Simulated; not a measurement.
# InSb: what changed settings do

Aim: change settings of a sound input for InSb at random, sound and unsound, see how each run ends, and step back from each failure until it runs.

Method: DFT PBE, scalar-relativistic, plane waves, PAW for the reference; the trials change it, as their inputs show.

3 further runs of the same task are left out: 2 for a known fault of the program, 1 that didn't finish.

**1. The starting structure**

It takes space group Imm2 (No. 44, orthorhombic). Conventional cell: a = 5.853 Å, b = 6.159 Å, c = 3.161 Å, α = 90.00°, β = 90.00°, γ = 90.00°. Around In (site symmetry mm2) lie 6 Sb at 3.08 to 3.41 Å and 2 In at 3.16 Å. Sb (site symmetry mm2) is surrounded by 6 In at 3.08 to 3.41 Å and 2 Sb at 3.16 Å.

Coordinates:

```
CELL_PARAMETERS angstrom
-2.92654 3.07944 1.58040
2.92654 -3.07944 1.58040
2.92654 3.07944 -1.58040
ATOMIC_POSITIONS crystal
In 0.59766 0.09766 0.50000
Sb 0.15151 0.15151 0.00000
```

Source of the structure: the Materials Project (structure only). It is taken as it stands there.

**2. The reference input**

File input.yaml:

```yaml
crystal:
  lattice:
    - [-2.926539, 3.079436, 1.580396]
    - [2.926539, -3.079436, 1.580396]
    - [2.926539, 3.079436, -1.580396]
  atoms:
    - { symbol: In, position: [0.597661, 0.097661, 0.5] }
    - { symbol: Sb, position: [0.151513, 0.151513, 0.0] }
basis:
  ecutwfc: 420
kpoints:
  mp_grid: { grid: [6, 6, 6] }
hamiltonian:
  xc: pbe
scf:
  occupations: { method: gaussian, width: 0.1 }
output:
  forces: true
  stress: true
  eigenvalues: true
```

Its results, from an earlier run: -6041.1821 eV/atom at zero smearing, pressure -0.35 GPa, largest force 0.027 eV/Å, no gap on the mesh, in 6 SCF cycles and 12 s.

Settings here are deliberately varied, not converged. Energies are extrapolated to zero smearing. Many trials also carry a cap on SCF cycles, which stays when other changes are undone.

**3. Trial 1**

input.yaml, as its differences from that of step 2:

```diff
@@ -9,7 +9,8 @@
 basis:
-  ecutwfc: 420
+  precision: f64
 kpoints:
-  mp_grid: { grid: [6, 6, 6] }
+  mp_grid: { grid: [2, 2, 2] }
+  band_path: { path: [[0, 0, 0], [0.5, 0, 0], [0.5, 0.5, 0.5]], npoints: 8 }
 hamiltonian:
-  xc: pbe
+  xc: r2scan
 scf:
```

Started as:

```bash
$ dft run input.yaml --threads 1 --pin off --max-ram 1331MiB --backend cpu --events-out ev --progress --plain --runs-dir out
```

Output, cut to the lines that bear on the results:

```text
Warning: RAYON_NUM_THREADS=1 ignored (pool sized by the plan → 1); use --threads N
[...]
Pseudopotentials: kind: paw
Pseudopotential: In, paw, valence charge 13, recommended cutoff 500 eV (meta_gga), In.paw
Pseudopotential: Sb, paw, valence charge 15, recommended cutoff 500 eV (meta_gga), Sb.paw
Functional definition: r2SCAN
[...]
Crystal: 2 atoms, lattice volume = 56.971 Å³
Basis set: ecut = 500 eV, 1469 PW (Γ), exchange–correlation on 144×144×144 points (64 copies of the dense FFT grid, shifted against one another)
Bands: 18, of which v1, the nominal top of the filled ones, is band 14 counted from 1 (13 counted from 0)
Symmetry: 4 space group operations
Space group: Imm2 (ITA 44), of the structure as read, at distance tolerance 3.8e-5 Å
k-points: 5 of 8
[...]
SCF iter   1: F=—  HF=-12111.223379 eV  |F-HF|=—  |Δ(HF+E_count)|=         —  Δρ=1.41e-2  dr2=2.13e-1  dr2_τ=3.48e-3  ethr=1.77e-3  ⟨swp⟩=6.0  Hψ=484  notcnv=0
[...]
SCF iter   9: F=-12111.207679 eV  HF=-12111.207679 eV  |F-HF|=1.40e-8  |Δ(HF+E_count)|=   2.01e-7  Δρ=5.03e-6  dr2=2.98e-8  dr2_τ=1.84e-10  ethr=3.57e-10  ⟨swp⟩=5.4  Hψ=410  notcnv=0
[...]
NSCF: frozen V_eff on 17 k-points
SCF converged after 9 iterations
Free energy (F): -12111.207679 eV
[...]
E sigma→0 (E₀):  -12111.198832 eV
Entropy (-TS):   -0.017696 eV (-8.848 meV/atom)
Fermi energy:    9.163437 eV
[...]
--- Forces (eV/Å), atoms counted from 1 ---
  atom   1  In     0.00000000    -0.00000000     0.13178300
  atom   2  Sb    -0.00000000     0.00000000    -0.13175444
[...]
--- Stress (GPa, compression-positive) ---
        2.795597       0.000000       0.000000
        0.000000       1.818046       0.000000
        0.000000       0.000000      -2.223386
  P = ⅓ Tr σ = 0.7968 GPa (7.968 kbar)
--- Band table (eV; the first three rows and the last of 5) ---
  k-point 0: bands = ["-20.1786", "-20.1013", "-20.0439", "-20.0126", "-19.9775", "-5.3637", "-5.2196", "-5.2042", "-5.0495", "-4.9717", "-2.0920", "6.1941", "7.1696", "7.5576", "13.2746", "14.8826", "15.6216", "16.5864"]
[...]
```

Wall time 17 s (1 thread of an x86-64 CPU, shared host); peak memory 0.51 GiB.

The run converges in 9 SCF iterations on 5 irreducible k-points: pressure 0.80 GPa, largest force 0.132 eV/Å, no gap on the mesh.

**4. Trial 2**

input.yaml, as its differences from that of step 2:

```diff
@@ -11,3 +11,3 @@
 kpoints:
-  mp_grid: { grid: [6, 6, 6] }
+  mp_grid: { grid: [1, 7, 2] }
 hamiltonian:
@@ -16,2 +16,4 @@
   occupations: { method: gaussian, width: 0.1 }
+  max_iter: 80
+  convergence: { dr2_threshold: "1e-11 eV" }
 output:
```

Started as:

```bash
$ dft run input.yaml --threads 1 --pin off --max-ram 1331MiB --backend cpu --events-out ev --progress --plain --runs-dir out
```

Output:

```text
Warning: crystal.symmetry: narrowed to the stabiliser of the k-point mesh — unitary ops 4 → 1; excluded 3 operations that carry a point of the 1×7×2 mesh (shift [0, 0, 0]) off the mesh (the run samples exactly the mesh kpoints.mp_grid names, as under crystal.symmetry.detect: false, and its converged state has the mesh's symmetry, not the crystal's; ε∞, the Born charges and the force constants of a linear response (`dielectric:` by the response, `phonons.method: dfpt`) are averaged over those of the crystal's operations that the state keeps within a tolerance, where `mesh_tensors`, `unaveraged_element` or `gamma_mean_max_change_ev_ang2` stands beside them; a row that `dielectric.field_direction` solves alone is averaged likewise, with nothing beside; a Γ-centred mesh of equal divisions is mapped onto itself by every operation and keeps the whole group, as does a half-shifted one under kpoints.further_shifts: images)
Warning: RAYON_NUM_THREADS=1 ignored (pool sized by the plan → 1); use --threads N
Engine: dft, x86_64-unknown-linux-gnu
Pseudopotentials: kind: paw
Pseudopotential: In, paw, valence charge 13, recommended cutoff 420 eV (normal), In.paw
Pseudopotential: Sb, paw, valence charge 15, recommended cutoff 420 eV (normal), Sb.paw
Functional definition: PBE
  parameter kappa = 0.804
  parameter beta = 0.06672455060314922
  exchange = pbe_x(kappa = kappa, mu = beta*pi^2/3)
  correlation = pbe_c(beta = beta)
Crystal: 2 atoms, lattice volume = 56.971 Å³
Basis set: ecut = 420 eV, 1131 PW (Γ), exchange–correlation on 64×64×64 points (8 copies of the dense FFT grid, shifted against one another)
Bands: 18, of which v1, the nominal top of the filled ones, is band 14 counted from 1 (13 counted from 0)
Symmetry: 1 space group operations
k-points: 8 of 14 (time reversal used)
Non-local potential: In, projectors of the file, l = 0: 2, l = 1: 2, l = 2: 2, l = 3: 2
Non-local potential: Sb, projectors of the file, l = 0: 2, l = 1: 2, l = 2: 2, l = 3: 2
PAW form: soft (Blöchl's): semilocal exchange-correlation on the pseudo side does not see the compensation charge
PAW one-centre angular grid: In, 590 points (default); XC on 64 Gauss nodes
PAW one-centre angular grid: Sb, 590 points (default); XC on 64 Gauss nodes
Initial density: superposition of atomic densities (neutral atoms: chi_scale 0, normalization atom), corrected by the library's trained network
Initial wavefunctions: pseudopotential atomic-orbital guess
Functional: x = pbe(κ = 0.804, μ = 0.2195149727645171), c = pbe(β = 0.06672455060314922)
SCF iter   1: F=—  HF=-12080.651308 eV  |F-HF|=—  |Δ(HF+E_count)|=         —  Δρ=1.19e-2  dr2=1.71e-1  ethr=1.77e-3  ⟨swp⟩=5.5  Hψ=705  notcnv=0
preconditioner: auto → none  [insulator: Δε(μ)=0.712 eV  Ē_g=13.370 eV  σ=0.100 eV  W_gap=0.50  n_scr=16 (ndim 8)  ℏωp=20.9 eV  f_vac=0.000  D(μ)=1.61/eV (n_scr^D=16)  ε∞_Penn≈3.4]
SCF iter   2: F=—  HF=-12080.608597 eV  |F-HF|=—  |Δ(HF+E_count)|=   4.27e-2  Δρ=4.60e-3  dr2=1.80e-2  ethr=6.12e-4  ⟨swp⟩=2.6  Hψ=258  notcnv=0  defer=2
SCF iter   3: F=—  HF=-12080.607890 eV  |F-HF|=—  |Δ(HF+E_count)|=   7.07e-4  Δρ=2.07e-3  dr2=3.31e-3  ethr=6.42e-5  ⟨swp⟩=3.0  Hψ=267  notcnv=0  defer=2
SCF iter   4: F=—  HF=-12080.608947 eV  |F-HF|=—  |Δ(HF+E_count)|=   1.06e-3  Δρ=5.27e-4  dr2=1.92e-4  ethr=1.18e-5  ⟨swp⟩=2.1  Hψ=181  notcnv=0  defer=2
SCF iter   5: F=—  HF=-12080.609124 eV  |F-HF|=—  |Δ(HF+E_count)|=   1.78e-4  Δρ=1.10e-4  dr2=7.21e-6  ethr=6.84e-7  ⟨swp⟩=2.4  Hψ=193  notcnv=0  defer=2
SCF iter   6: F=—  HF=-12080.609145 eV  |F-HF|=—  |Δ(HF+E_count)|=   2.10e-5  Δρ=4.27e-5  dr2=1.70e-6  ethr=2.58e-8  ⟨swp⟩=2.0  Hψ=249  notcnv=0  defer=2
SCF iter   7: F=—  HF=-12080.609142 eV  |F-HF|=—  |Δ(HF+E_count)|=   3.25e-6  Δρ=1.56e-5  dr2=1.32e-7  ethr=6.07e-9  ⟨swp⟩=2.0  Hψ=254  notcnv=0  defer=2
SCF iter   8: F=—  HF=-12080.609142 eV  |F-HF|=—  |Δ(HF+E_count)|=   1.54e-7  Δρ=3.90e-6  dr2=4.93e-9  ethr=4.72e-10  ⟨swp⟩=2.6  Hψ=236  notcnv=0  defer=2
SCF iter   9: F=—  HF=-12080.609142 eV  |F-HF|=—  |Δ(HF+E_count)|=   1.84e-8  Δρ=8.20e-7  dr2=4.90e-10  ethr=1.76e-11  ⟨swp⟩=2.5  Hψ=230  notcnv=0  defer=2
SCF iter  10: F=—  HF=-12080.609142 eV  |F-HF|=—  |Δ(HF+E_count)|=  3.60e-10  Δρ=2.70e-7  dr2=5.60e-11  ethr=1.75e-12  ⟨swp⟩=2.0  Hψ=247  notcnv=0  defer=2
SCF iter  11: F=-12080.609142 eV  HF=-12080.609142 eV  |F-HF|=0.00e0  |Δ(HF+E_count)|=  2.55e-11  Δρ=7.33e-8  dr2=2.40e-12  ethr=1.00e-12  ⟨swp⟩=7.6  Hψ=648  notcnv=0
SCF 1 converged in 11 iterations: F = -12080.609142 eV  dr2 = 2.40e-12
SCF converged after 11 iterations
Free energy (F): -12080.609142 eV
Harris-Foulkes:  -12080.609142 eV  (|F-HF|=0.00e0)
Internal energy: -12080.601082 eV  (E = F + TS)
E sigma→0 (E₀):  -12080.605112 eV
Entropy (-TS):   -0.008060 eV (-4.030 meV/atom)
Fermi energy:    9.764048 eV
--- Per-component energies (eV) ---
  E_band       = -190.745537
  E_kinetic    = 451.012646
  E_local      = -2677.026298  (includes V_loc(G=0)·N_el)
  E_nonlocal   = 728.479837
  E_hartree    = 1148.586037
  E_xc         = -354.548152
  E_vxc        = -196.396062  (∫ρ·V_xc dr)
  E_paw        = -8727.881410  (= ΣΔE_a)
  E_vpaw       = -793.987777  (= ΣTr[D̂ρ^β])
  E_aug_tail   = 0.000024  (compensation charges beyond the density's cutoff)
  E_ewald      = -2649.223767
  E_smearing   = -0.008060  (= −TS)
  E_closure    = 0.000000  (closes the sum)
  Σ components = -12080.609142   (vs F -12080.609142, Δ=0.00e0)
--- Forces (eV/Å), atoms counted from 1 ---
  atom   1  In    -0.01208934    -0.09672739    -0.02296873
  atom   2  Sb     0.01208927     0.09672746     0.02296870
  max |Σ_I F_I| component: 6.35e-8 eV/Å
--- Stress (GPa, compression-positive) ---
       10.694327      -1.566228      -9.053670
       -1.566228       4.432092       0.928051
       -9.053670       0.928051       5.036108
  P = ⅓ Tr σ = 6.7208 GPa (67.208 kbar)
--- Band table (eV; the first three rows and the last of 8) ---
  k-point 0: bands = ["-18.7610", "-18.6921", "-18.6353", "-18.5977", "-18.5501", "-5.1357", "-4.8937", "-4.8772", "-4.7778", "-4.7582", "-1.3133", "6.1845", "7.6359", "7.8611", "13.0419", "15.0145", "15.2842", "16.2963"]
  k-point 1: bands = ["-18.7590", "-18.6912", "-18.6353", "-18.5965", "-18.5501", "-5.1323", "-4.9064", "-4.8746", "-4.7805", "-4.7515", "-0.2456", "2.3936", "9.4093", "11.0581", "11.3150", "11.6324", "14.6755", "17.8859"]
  k-point 2: bands = ["-18.7441", "-18.6990", "-18.6355", "-18.5881", "-18.5578", "-5.0511", "-4.8883", "-4.8771", "-4.8140", "-4.7916", "-0.9292", "5.8163", "7.8852", "8.8143", "12.6199", "13.6384", "14.9672", "15.7427"]
  k-point 7: bands = ["-18.7286", "-18.6946", "-18.6345", "-18.5888", "-18.5290", "-4.9745", "-4.9445", "-4.8763", "-4.8399", "-4.6937", "1.8269", "5.1298", "7.4505", "9.1163", "9.7640", "11.9841", "12.3841", "13.8773"]
```

Wall time 5.4 s (1 thread of an x86-64 CPU, shared host); peak memory 0.32 GiB.

The run converges in 11 SCF iterations on 8 irreducible k-points: energy 880 meV per atom above the reference, pressure 6.72 GPa, largest force 0.100 eV/Å, no gap on the mesh. It warns that the mesh lowers the symmetry.

**5. Trial 3**

File input.yaml:

```yaml
crystal:
  lattice:
    - [-2.9362617924, 3.0896667595, 1.5856465236]
    - [2.9362617924, -3.0896667595, 1.5856465236]
    - [2.9362617924, 3.0896667595, -1.5856465236]
  atoms:
    - { symbol: In, position: [0.597661, 0.097661, 0.5] }
    - { symbol: Sb, position: [0.151513, 0.151513, 0.0] }
total_charge: -0.5
basis:
  ecutwfc: 420
  ecutrho_ratio: 12
kpoints:
  mp_grid: { kspacing: 1.1 }
hamiltonian:
  xc: lda
scf:
  occupations: { method: gaussian, width: 0.1 }
output:
  forces: true
  stress: true
  eigenvalues: true
```

Started as:

```bash
$ dft run input.yaml --threads 1 --pin off --max-ram 1331MiB --backend cpu --events-out ev --progress --plain --runs-dir out
```

Output, cut to the lines that bear on the results:

```text
[...]
SCF converged after 7 iterations
Free energy (F): -11788.233381 eV
[...]
E sigma→0 (E₀):  -11788.229186 eV
Entropy (-TS):   -0.008391 eV (-4.196 meV/atom)
Fermi energy:    9.718504 eV
[...]
--- Forces (eV/Å), atoms counted from 1 ---
  atom   1  In     0.00000000     0.00000000     0.00516285
  atom   2  Sb     0.00000000     0.00000000    -0.00517866
[...]
--- Stress (GPa, compression-positive) ---
       -7.969057       0.000000       0.000000
        0.000000      -3.328316       0.000000
        0.000000       0.000000      -3.661030
  P = ⅓ Tr σ = -4.9861 GPa (-49.861 kbar)
--- Band table (eV; the first three rows and the last of 8) ---
  k-point 0: bands = ["-19.2450", "-19.1782", "-19.1756", "-19.1628", "-19.1444", "-5.6354", "-5.3199", "-5.3142", "-5.2549", "-5.2481", "-1.9362", "5.3813", "7.0641", "7.2456", "12.3645", "14.2458", "14.5257", "15.5184", "17.9170"]
[...]
```

Wall time 6.3 s (1 thread of an x86-64 CPU, shared host); peak memory 0.38 GiB.

The run converges in 7 SCF iterations on 8 irreducible k-points: pressure -4.99 GPa (with the neutralising background of the charged cell), largest force 0.005 eV/Å, no gap on the mesh.

**6. Trial 4**

File input.yaml:

```yaml
crystal:
  lattice:
    - [-2.926539, 3.079436, 1.580396]
    - [2.926539, -3.079436, 1.580396]
    - [2.926539, 3.079436, -1.580396]
  atoms:
    - { symbol: In, position: [0.597661, 0.097661, 0.5] }
    - { symbol: Sb, position: [0.151513, 0.1600555139, 0.0085425139] }
basis:
  ecutwfc: high
kpoints:
  mp_grid: { grid: [6, 6, 6] }
hamiltonian:
  xc: pw92
scf:
  occupations: { method: fermi_dirac, width: 0.0092 }
  mixing: { ndim: 12, preconditioner: kerker, q_tf: 1.6 }
  max_iterations: 100
  max_iter: 77
output:
  forces: true
  stress: true
  eigenvalues: true
```

Started as:

```bash
$ dft run input.yaml --threads 1 --pin off --max-ram 1331MiB --backend cpu --events-out ev --progress --plain --runs-dir out
```

Output:

```text
Error: YAML parse error: error: line 10 column 12: expected `<number> [<unit>]`, got `high`
  --> <input>:10:12
   |
 8 |     - { symbol: Sb, position: [0.151513, 0.1600555139, 0.0085425139] }
 9 | basis:
10 |   ecutwfc: high
   |            ^ expected `<number> [<unit>]`, got `high`
11 | kpoints:
12 |   mp_grid: { grid: [6, 6, 6] }
   |
```

Run time: 0.06 s. Hardware: 1 thread, shared host; peak memory 0.05 GiB.

The program refuses the input.

**7. Trial 4, with the wavefunction cutoff set back**

input.yaml, as its differences from that of step 6:

```diff
@@ -9,3 +9,3 @@
 basis:
-  ecutwfc: high
+  ecutwfc: 420
 kpoints:
```

Started as:

```bash
$ dft run input.yaml --threads 1 --pin off --max-ram 1331MiB --backend cpu --events-out ev --progress --plain --runs-dir out
```

Output:

```text
Error: YAML parse error: error: line 18 column 3: unknown field `max_iterations`, expected one of max_iter, algorithm, n_extra_bands, self_checks, convergence, lower_state_search, omitted_lower_state_checks, lower_solution_reach, mixing, occupations, eigensolver, initial_density, exx
  --> <input>:18:3
   |
16 |   occupations: { method: fermi_dirac, width: 0.0092 }
17 |   mixing: { ndim: 12, preconditioner: kerker, q_tf: 1.6 }
18 |   max_iterations: 100
   |   ^ unknown field `max_iterations`, expected one of max_iter, algorithm, n_extra_bands, self_checks, convergence, lower_state_search, omitted_lower_state_checks, lower_solution_reach, mixing, occupations, eigensolver, initial_density, exx
19 |   max_iter: 77
20 | output:
   |
```

Wall time 0.06 s (1 thread, shared host); peak memory 0.05 GiB.

The program refuses the input.

The trial was not followed further.

**8. Trial 5**

input.yaml, as its differences from that of step 2:

```diff
@@ -8,8 +8,7 @@
     - { symbol: Sb, position: [0.151513, 0.151513, 0.0] }
-basis:
-  ecutwfc: 420
+basis: {}
 kpoints:
-  mp_grid: { grid: [6, 6, 6] }
+  mp_grid: { grid: [2, 2, 2] }
 hamiltonian:
-  xc: pbe
+  xc: lda
 scf:
```

Started as:

```bash
$ dft run input.yaml --threads 1 --pin off --max-ram 1331MiB --backend cpu --events-out ev --progress --plain --runs-dir out
```

Output, cut to the lines that bear on the results:

```text
[...]
SCF converged after 8 iterations
Free energy (F): -11793.139520 eV
[...]
E sigma→0 (E₀):  -11793.131027 eV
Entropy (-TS):   -0.016986 eV (-8.493 meV/atom)
Fermi energy:    8.949221 eV
[...]
--- Forces (eV/Å), atoms counted from 1 ---
  atom   1  In     0.00000000    -0.00000000     0.12282476
  atom   2  Sb    -0.00000000     0.00000000    -0.12285698
[...]
--- Stress (GPa, compression-positive) ---
        0.116249       0.000000       0.000000
        0.000000      -1.597037       0.000000
        0.000000       0.000000      -5.769258
  P = ⅓ Tr σ = -2.4167 GPa (-24.167 kbar)
--- Band table (eV; the first three rows and the last of 5) ---
  k-point 0: bands = ["-19.5223", "-19.4535", "-19.4044", "-19.3719", "-19.3361", "-4.8978", "-4.7846", "-4.7672", "-4.6050", "-4.5305", "-1.8891", "5.8027", "7.0944", "7.5076", "12.6630", "14.2449", "14.9370", "15.8261"]
[...]
```

Run time: 2.9 s. Hardware: 1 thread of an x86-64 CPU, shared host; peak memory 0.3 GiB.

The run converges in 8 SCF iterations on 5 irreducible k-points: pressure -2.42 GPa, largest force 0.123 eV/Å, no gap on the mesh.

(Continued in part 2 of 2.)
